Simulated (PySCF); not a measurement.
# B2PH3Cl2 (SMILES PBB(Cl)Cl) at PBE0/aug-pc-1

Aim: the vertical ionisation energy of B2PH3Cl2 at PBE0/aug-pc-1, from 2 runs. Input form: a Python script.

Program for the calculation: PySCF 2.14.0.

## Step 1: The structure to begin with

The species is B2PH3Cl2 (8 atoms), meant as a singlet with charge 0. SMILES: `PBB(Cl)Cl`. The shape is that of a GFN2-xTB optimisation. This is one conformer, not always the lowest.

Bond lengths: P1–B2 1.928 Å, B2–B3 1.693 Å, B3–Cl4 1.731 Å, B3–Cl5 1.726 Å, P1–H6 1.393 Å, P1–H7 1.393 Å, B2–H8 1.172 Å. Angles: P1–B2–B3 122.1°, B2–B3–Cl4 122.8°, B2–B3–Cl5 122.2°, Cl4–B3–Cl5 115.1°, P1–B2–H8 116.4°, B3–B2–H8 121.5°, B2–P1–H6 93.6°, B2–P1–H7 93.4°, H6–P1–H7 89.6°.

## Step 2: The energy at PBE0/aug-pc-1

calc.py reads:

```python
# PBB(Cl)Cl
from pyscf import gto, dft

mol = gto.M(
    atom='''
P        0.681950      -1.084190       1.415550
B        0.829420       0.277900       0.058660
B       -0.477870       0.711200      -0.925660
Cl      -2.039260      -0.022880      -0.786140
Cl      -0.344440       1.919370      -2.151730
H       -0.549960      -0.620840       1.871910
H        0.023410      -1.973080       0.569370
H        1.876740       0.792530      -0.051960
''',
    max_memory=1860,
    charge=0,
    basis='aug-pc-1',
    verbose=4,
)

mf = dft.RKS(mol)
mf.xc = 'pbe0'
mf.grids.level = 4
mf.conv_tol = 1e-10
mf.kernel()
if not mf.converged:
    mf = mf.newton().run(mf.mo_coeff, mf.mo_occ)

e_final = mf.e_tot
print('E(%s) = %.9f' % ('PBE0', e_final))
```

The run is started by

```
OMP_NUM_THREADS=1 python calc.py
```

Log:

```text
PySCF version 2.14.0

[INPUT] num. atoms = 8
[INPUT] num. electrons = 62
[INPUT] charge = 0
[INPUT] spin (= nelec alpha-beta = 2S) = 0
[INPUT] symmetry False subgroup None
[INPUT] Mole.unit = angstrom
[INPUT] Symbol           X                Y                Z      unit          X                Y                Z       unit  Magmom
[INPUT]  1 P      0.681950000000  -1.084190000000   1.415550000000 AA    1.288698730647  -2.048822166992   2.675001815628 Bohr   0.0
[INPUT]  2 B      0.829420000000   0.277900000000   0.058660000000 AA    1.567376642237   0.525154890017   0.110851334467 Bohr   0.0
[INPUT]  3 B     -0.477870000000   0.711200000000  -0.925660000000 AA   -0.903043423146   1.343973219791  -1.749243884465 Bohr   0.0
[INPUT]  4 Cl    -2.039260000000  -0.022880000000  -0.786140000000 AA   -3.853642896781  -0.043236933730  -1.485589295566 Bohr   0.0
[INPUT]  5 Cl    -0.344440000000   1.919370000000  -2.151730000000 AA   -0.650897266345   3.627083631706  -4.066180394010 Bohr   0.0
[INPUT]  6 H     -0.549960000000  -0.620840000000   1.871910000000 AA   -1.039273779466  -1.173217567175   3.537397229835 Bohr   0.0
[INPUT]  7 H      0.023410000000  -1.973080000000   0.569370000000 AA    0.044238488576  -3.728580821857   1.075953363544 Bohr   0.0
[INPUT]  8 H      1.876740000000   0.792530000000  -0.051960000000 AA    3.546524607016   1.497664645502  -0.098190169432 Bohr   0.0

nuclear repulsion = 277.167973452646
number of shells = 21
number of NR pGTOs = 246
number of NR cGTOs = 154
basis = aug-pc-1
ecp = {}

******** <class 'pyscf.dft.rks.RKS'> ********
method = RKS
initial guess = minao
damping factor = 0
level_shift factor = 0
DIIS = <class 'pyscf.scf.diis.CDIIS'>
diis_start_cycle = 1
diis_space = 8
diis_damp = 0
SCF conv_tol = 1e-10
SCF conv_tol_grad = None
SCF max_cycles = 50
direct_scf = True
direct_scf_tol = 1e-13
XC library pyscf.dft.libxc version 7.0.0
    S. Lehtola, C. Steigemann, M. J.T. Oliveira, and M. A.L. Marques.,  SoftwareX 7, 1–5 (2018)
XC functionals = pbe0
radial grids:
    Treutler-Ahlrichs [JCP 102, 346 (1995); DOI:10.1063/1.469408] (M4) radial grids

becke partition: Becke, JCP 88, 2547 (1988); DOI:10.1063/1.454033
pruning grids: <function nwchem_prune>
grids dens level: 4
symmetrized grids: False
atomic radii adjust function: <function treutler_atomic_radii_adjust>
small_rho_cutoff = 0
Set gradient conv threshold to 1e-05
Initial guess from minao.
tot grids = 189792
init E= -1313.21874005026
  HOMO = -0.280505892334142  LUMO = -0.176140009058661  gap/eV = 2.83994
cycle= 1 E= -1312.76130509746  delta_E= 0.457  |g|= 0.218  |ddm|= 4.45
  HOMO = -0.258643139186943  LUMO = -0.143487547616491  gap/eV = 3.13354
cycle= 2 E= -1312.7579700907  delta_E= 0.00334  |g|= 0.263  |ddm|= 1.01
  HOMO = -0.263907884829709  LUMO = -0.128780438063769  gap/eV = 3.67701
cycle= 3 E= -1312.77714176202  delta_E= -0.0192  |g|= 0.0364  |ddm|= 0.504
  HOMO = -0.270792413729636  LUMO = -0.136871835948533  gap/eV = 3.64416
cycle= 4 E= -1312.77753645968  delta_E= -0.000395  |g|= 0.0133  |ddm|= 0.102
  HOMO = -0.269326490477284  LUMO = -0.13476510194088  gap/eV = 3.66160
cycle= 5 E= -1312.77759618835  delta_E= -5.97e-05  |g|= 0.00193  |ddm|= 0.0394
  HOMO = -0.269243294720625  LUMO = -0.134806001741464  gap/eV = 3.65823
cycle= 6 E= -1312.77759748655  delta_E= -1.3e-06  |g|= 0.000651  |ddm|= 0.00779
  HOMO = -0.269244508149589  LUMO = -0.134744854284614  gap/eV = 3.65992
cycle= 7 E= -1312.77759764726  delta_E= -1.61e-07  |g|= 0.000128  |ddm|= 0.00228
  HOMO = -0.269244822984515  LUMO = -0.134756665357876  gap/eV = 3.65961
cycle= 8 E= -1312.77759765265  delta_E= -5.39e-09  |g|= 3.64e-05  |ddm|= 0.000435
  HOMO = -0.269245502587006  LUMO = -0.134757470905487  gap/eV = 3.65961
cycle= 9 E= -1312.77759765305  delta_E= -3.98e-10  |g|= 8.52e-06  |ddm|= 8.86e-05
  HOMO = -0.269245578462175  LUMO = -0.13475721647287  gap/eV = 3.65961
cycle= 10 E= -1312.77759765308  delta_E= -3e-11  |g|= 2.18e-06  |ddm|= 2.13e-05
  HOMO = -0.269245560450445  LUMO = -0.134757330207378  gap/eV = 3.65961
Extra cycle  E= -1312.77759765307  delta_E= 7.73e-12  |g|= 2.19e-06  |ddm|= 1.19e-05
converged SCF energy = -1312.77759765307
E(PBE0) = -1312.777597653
```

Wall time 41 s (1 thread of Arm Neoverse V1, shared host); peak memory 1.1 GiB.

## Step 3: The doublet cation at the same level

mol.xyz reads:

```xyz
8

P      0.681950    -1.084190     1.415550
B      0.829420     0.277900     0.058660
B     -0.477870     0.711200    -0.925660
Cl    -2.039260    -0.022880    -0.786140
Cl    -0.344440     1.919370    -2.151730
H     -0.549960    -0.620840     1.871910
H      0.023410    -1.973080     0.569370
H      1.876740     0.792530    -0.051960
```

input.py reads:

```python
from pyscf import gto, dft

system = gto.Mole()
system.atom = 'mol.xyz'
system.basis = 'aug-pc-1'
system.max_memory = 1860
system.spin = 1
system.charge = 1
system.verbose = 3
system.build()

ks = dft.UKS(system, xc='pbe0')
ks.grids.level = 4
ks.conv_tol = 1e-10
ks.kernel()
if not ks.converged:
    ks = ks.newton().run(ks.mo_coeff, ks.mo_occ)

e_final = ks.e_tot
print('E(%s) = %.9f' % ('PBE0', e_final))
```

The run is started by

```
OMP_NUM_THREADS=1 python input.py
```

Log:

```text
converged SCF energy = -1312.43352931239  <S^2> = 0.75586003  2S+1 = 2.0058515
E(PBE0) = -1312.433529312
```

Run time: 92 s. Hardware: 1 thread of Arm Neoverse V1, shared host; peak memory 1.1 GiB.

## Step 4: What came out

Level: PBE0/aug-pc-1.

```
                                          quantity           value
                    singlet B2PH3Cl2: total energy  -1312.77760 Eh
                   singlet B2PH3Cl2: dipole moment          0.29 D
                     singlet B2PH3Cl2: HOMO energy        -7.33 eV
                     singlet B2PH3Cl2: LUMO energy        -3.67 eV
                   singlet B2PH3Cl2: HOMO–LUMO gap         3.66 eV
                      doublet cation: total energy  -1312.43353 Eh
doublet cation: HOMO energy (highest over α and β)       -13.59 eV
 doublet cation: LUMO energy (lowest over α and β)       -11.32 eV
                              doublet cation: ⟨S²⟩           0.756
vertical ionisation energy (to the doublet cation)        9.363 eV
```

**Reading.** Removing an electron at fixed nuclei costs 9.36 eV (903 kJ/mol). The negative HOMO energy of the first species, 7.33 eV, lies 2.04 eV below that difference.
